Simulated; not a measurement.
**ZrIr: response to strain**

ZrIr is deformed so: x and y strained by +2 %, z held. What stress and forces result, by LAPW, PAW and all-electron datasets made for the crystal?

Computed with an electronic-structure code (DFT PBE, scalar-relativistic, unless a step's input says otherwise).

## 1. The system as given

Symmetry: Pm-3m, No. 221, cubic system. Conventional cell: a = 3.318 Å, b = 3.318 Å, c = 3.318 Å, α = 90.00°, β = 90.00°, γ = 90.00°. Zr (site symmetry m-3m) is surrounded by 8 Ir at 2.87 Å. Around Ir (site symmetry m-3m) lie 8 Zr at 2.87 Å.

Structure file:

```cif
data_structure
_symmetry_space_group_name_H-M 'Pm-3m'
_symmetry_Int_Tables_number 221
_cell_length_a 3.3180
_cell_length_b 3.3180
_cell_length_c 3.3180
_cell_angle_alpha 90.000
_cell_angle_beta 90.000
_cell_angle_gamma 90.000
_cell_volume 36.53
loop_
_atom_site_label
_atom_site_type_symbol
_atom_site_symmetry_multiplicity
_atom_site_Wyckoff_symbol
_atom_site_fract_x
_atom_site_fract_y
_atom_site_fract_z
_atom_site_occupancy
Zr1 Zr 1 b 0.50000 0.50000 0.50000 1
Ir1 Ir 1 a 0.00000 0.00000 0.00000 1
```

The file gives the conventional cell by its symmetry; the runs use the cell typed in the input.

Atoms are numbered in the order of the input: Zr1, Ir2.

## 2. The deformed structure

Space group Pm-3m before, P4/mmm after.

## 3. LAPW, all electrons

Contents of input.yaml:

```yaml
crystal:
  lattice:
    - [3.38436, 0.0, 0.0]
    - [0.0, 3.38436, 0.0]
    - [0.0, 0.0, 3.318]
  atoms:
    - { symbol: Zr, position: [0.5, 0.5, 0.5] }
    - { symbol: Ir, position: [0.0, 0.0, 0.0] }
kpoints:
  mp_grid: { grid: [10, 10, 10] }
scf:
  occupations: { method: fermi_dirac, width: 0.05 }
hamiltonian:
  xc: pbe
  pseudopotentials: { kind: all_electron, lapw: { basis_error: 0.00025 } }
output:
  forces: true
  stress: true
  eigenvalues: true
```

The run is started by

```console
dft run input.yaml --threads 1 --pin off --max-ram 2048MiB --backend cpu --events-out ev --progress --plain --runs-dir out
```

Standard output, cut to the lines that bear on the results:

```text
LAPW: plane waves up to 8.172 Å⁻¹, error target 2.5e-4 eV per atom; small_component_spin mean_spin; Zr in spheres of 1.406 Å, 30 of its electrons in bands, Dirac shells []; Ir in spheres of 1.506 Å, 41 of its electrons in bands, Dirac shells []
[...]
Pseudopotentials: kind: all_electron
Pseudopotential: Zr, LAPW, valence charge 30, Koelling and Harmon's equation, gaussian nucleus
Pseudopotential: Ir, LAPW, valence charge 41, Koelling and Harmon's equation, gaussian nucleus
Functional definition: PBE
[...]
Crystal: 2 atoms, lattice volume = 38.004 Å³
Basis set: ecut = 254.44541082880326 eV, 365 PW (Γ), exchange–correlation at level 2
Bands: 43, of which v1, the nominal top of the filled ones, is band 36 counted from 1 (35 counted from 0)
Symmetry: 16 space group operations
Space group: P4/mmm (ITA 123), of the structure as read, at distance tolerance 3.4e-5 Å
k-points: 126 of 1000
[...]
SCF iter   1: F=—  HF=-582955.036924 eV  |F-HF|=—  |Δ(HF+E_count)|=         —  Δρ=4.00e-2  dr2=1.29e0  ethr=1.82e-3  ⟨swp⟩=2.0  Hψ=32807  notcnv=0
[...]
the basis was enlarged: its passes take 1.5 MiB over the memory plan, 1 of 1 planned eigensolver slots
[...]
SCF iter  10: F=-582954.616227 eV  HF=-582954.616227 eV  |F-HF|=5.39e-8  |Δ(HF+E_count)|=   1.06e-7  Δρ=1.39e-5  dr2=9.78e-8  ethr=8.65e-10  ⟨swp⟩=2.0  Hψ=16158  notcnv=0
[...]
SCF converged after 10 iterations
Free energy (F): -582954.616227 eV
[...]
E sigma→0 (E₀):  -582954.607420 eV
Entropy (-TS):   -0.017614 eV (-8.807 meV/atom)
Fermi energy:    21.585765 eV
[...]
--- Forces (eV/Å), atoms counted from 1 ---
  atom   1  Zr    -0.00000000     0.00000000     0.00000000
  atom   2  Ir    -0.00000000     0.00000000     0.00000000
[...]
--- Stress (GPa, compression-positive) ---
       -8.893330      -0.000000       0.000000
       -0.000000      -8.893330      -0.000000
        0.000000      -0.000000      -8.291436
  P = ⅓ Tr σ = -8.6927 GPa (-86.927 kbar)
--- Band table (eV; the first three rows and the last of 126) ---
[...]
```

It took 67 s on 1 thread of Arm Neoverse V1, shared host; peak memory 0.71 GiB.

Result: pressure -8.69 GPa; no gap.

## 4. PAW with frozen cores

input.yaml, as its differences from that of step 3:

```diff
@@ -14,3 +14,3 @@
   xc: pbe
-  pseudopotentials: { kind: all_electron, lapw: { basis_error: 0.00025 } }
+  pseudopotentials: { kind: paw }
 output:
@@ -19 +19,2 @@
   eigenvalues: true
+  efg: { contact_densities: true }
```

The run is started by

```console
dft run input.yaml --threads 1 --pin off --max-ram 2048MiB --backend cpu --events-out ev --progress --plain --runs-dir out
```

Standard output, cut to the lines that bear on the results:

```text
Zr, Ir: output.efg is read without spin–orbit coupling, which moves field gradients at and beside such atoms by some per cent and up to a factor of two; PAW files take it under magnetization.noncollinear and magnetization.spin_orbit
[...]
Pseudopotentials: kind: paw
Pseudopotential: Zr, paw, valence charge 12, recommended cutoff 420 eV (normal)
Pseudopotential: Ir, paw, valence charge 17, recommended cutoff 420 eV (normal)
Functional definition: PBE
[...]
Crystal: 2 atoms, lattice volume = 38.004 Å³
Basis set: ecut = 420 eV, 739 PW (Γ), exchange–correlation on 48×48×48 points (8 copies of the dense FFT grid, shifted against one another)
Bands: 19, of which v1, the nominal top of the filled ones, is band 15 counted from 1 (14 counted from 0)
Symmetry: 16 space group operations
Space group: P4/mmm (ITA 123), of the structure as read, at distance tolerance 3.4e-5 Å
k-points: 126 of 1000
[...]
  atom   1  Zr    -0.00000000    -0.00000000    -0.00000000
  atom   2  Ir     0.00000000     0.00000000     0.00000000
[...]
--- Stress (GPa, compression-positive) ---
       -8.892309      -0.000000       0.000000
       -0.000000      -8.892309      -0.000000
        0.000000      -0.000000      -8.288913
  P = ⅓ Tr σ = -8.6912 GPa (-86.912 kbar)
--- PAW observables at the nuclei: V_zz in 10²¹ V/m², potentials from the cell's mean, atoms counted from 1 ---
  atom   1  Zr V_zz =    +0.370329   η = 0.0000   by run symmetry: allowed
            electrostatic potential = -5933.275739 V   contact ρ = 490531.082932 e/Å³
  atom   2  Ir V_zz =    -1.278056   η = 0.0000   by run symmetry: allowed
            electrostatic potential = -15788.445505 V   contact ρ = 11166230.456424 e/Å³
--- Band table (eV; the first three rows and the last of 126) ---
  k-point 0: bands = ["-73.8721", "-31.2879", "-30.7451", "-30.7432", "-30.7432", "-9.1481", "-9.1481", "-9.1206", "10.2713", "13.1715", "13.1933", "15.8568", "15.9969", "15.9969", "19.3264", "19.5666", "22.1867", "22.1867", "22.1996"]
[...]
```

It took 6.5 s on 1 thread of Arm Neoverse V1, shared host; peak memory 0.43 GiB.

Result: pressure -8.69 GPa; no gap; Vzz Zr1 0.37 (η = 0.00), Ir2 -1.28 (η = 0.00) (10²¹ V/m²).

## 5. Datasets made for this crystal

input.yaml, as its differences from that of step 4:

```diff
@@ -14,3 +14,3 @@
   xc: pbe
-  pseudopotentials: { kind: paw }
+  pseudopotentials: { kind: all_electron, datasets: crystal }
 output:
```

The run is started by

```console
dft run input.yaml --threads 1 --pin off --max-ram 2048MiB --backend cpu --events-out ev --progress --plain --runs-dir out
```

Standard output, cut to the lines that bear on the results:

```text
[...]
band count auto-derived: 21 (N_el = 29.0; filled up to band 15; 19 by the electrons, moments and atoms)
Zr, Ir: output.efg is read without spin–orbit coupling, which moves field gradients at and beside such atoms by some per cent and up to a factor of two; PAW files take it under magnetization.noncollinear and magnetization.spin_orbit
[...]
Pseudopotentials: kind: all_electron
Pseudopotential: Zr, paw, valence charge 12, recommended cutoff 260 eV (normal), Koelling and Harmon's equation, gaussian nucleus
Pseudopotential: Ir, paw, valence charge 17, recommended cutoff 260 eV (normal), Koelling and Harmon's equation, gaussian nucleus
Functional definition: PBE
[...]
Crystal: 2 atoms, lattice volume = 38.004 Å³
Basis set: ecut = 260 eV, 365 PW (Γ), exchange–correlation on 36×36×36 points (8 copies of the dense FFT grid, shifted against one another)
[...]
  atom   1  Zr    -0.00000000    -0.00000000    -0.00000000
  atom   2  Ir     0.00000000     0.00000000     0.00000000
[...]
--- Stress (GPa, compression-positive) ---
       -8.890897      -0.000000       0.000000
       -0.000000      -8.890897      -0.000000
        0.000000      -0.000000      -8.288993
  P = ⅓ Tr σ = -8.6903 GPa (-86.903 kbar)
--- PAW observables at the nuclei: V_zz in 10²¹ V/m², potentials from the cell's mean, atoms counted from 1 ---
  atom   1  Zr V_zz =    +0.370619   η = 0.0000   by run symmetry: allowed
            electrostatic potential = -5933.286610 V   contact ρ = 490597.881931 e/Å³
  atom   2  Ir V_zz =    -1.262675   η = 0.0000   by run symmetry: allowed
            electrostatic potential = -15788.444823 V   contact ρ = 11160047.341989 e/Å³
--- Band table (eV; the first three rows and the last of 126) ---
  k-point 0: bands = ["-70.5001", "-27.9058", "-27.3670", "-27.3652", "-27.3652", "-5.7667", "-5.7667", "-5.7391", "13.6542", "16.5535", "16.5754", "19.2383", "19.3783", "19.3783", "22.7082", "22.9483", "25.5691", "25.5691", "25.5818"]
[...]
```

It took 18 s on 1 thread of Arm Neoverse V1, shared host; peak memory 0.58 GiB.

Read from it: pressure -8.69 GPa; no gap; Vzz Zr1 0.37 (η = 0.00), Ir2 -1.26 (η = 0.00) (10²¹ V/m²).

## 6. Side by side

Stress (GPa, compression positive):

```
          method     xx     yy     zz    yz    xz    xy
            LAPW  -8.89  -8.89  -8.29  0.00  0.00  0.00
             PAW  -8.89  -8.89  -8.29  0.00  0.00  0.00
crystal datasets  -8.89  -8.89  -8.29  0.00  0.00  0.00
```

```
          method  pressure (GPa)  Vzz Zr1 (10²¹ V/m²)  Vzz Ir2 (10²¹ V/m²)  SCF cycles, all passes   time
            LAPW           -8.69                    –                    –                      10   67 s
             PAW           -8.69                 0.37                -1.28                       6  6.5 s
crystal datasets           -8.69                 0.37                -1.26                       9   18 s
```

## 7. Summary of results

| quantity | value |
| --- | --- |
| pressure | LAPW -8.69, PAW -8.69, crystal datasets -8.69 GPa |
| largest shear or deviatoric stress (LAPW) | 0.40 GPa |

**Reading.** The largest part of the stress beyond the pressure is 0.40 GPa in size, in the zz component; the atoms are carried along and not relaxed. No run of the undeformed cell stands beside it, so the pressure holds what the given cell had before the change. PAW: stress within 0.01 GPa of LAPW. Crystal datasets: stress within 0.01 GPa of LAPW. Spin-orbit coupling is left out, though the cell holds Ir; in elements this heavy it can shift bands and gaps by tenths of an eV.
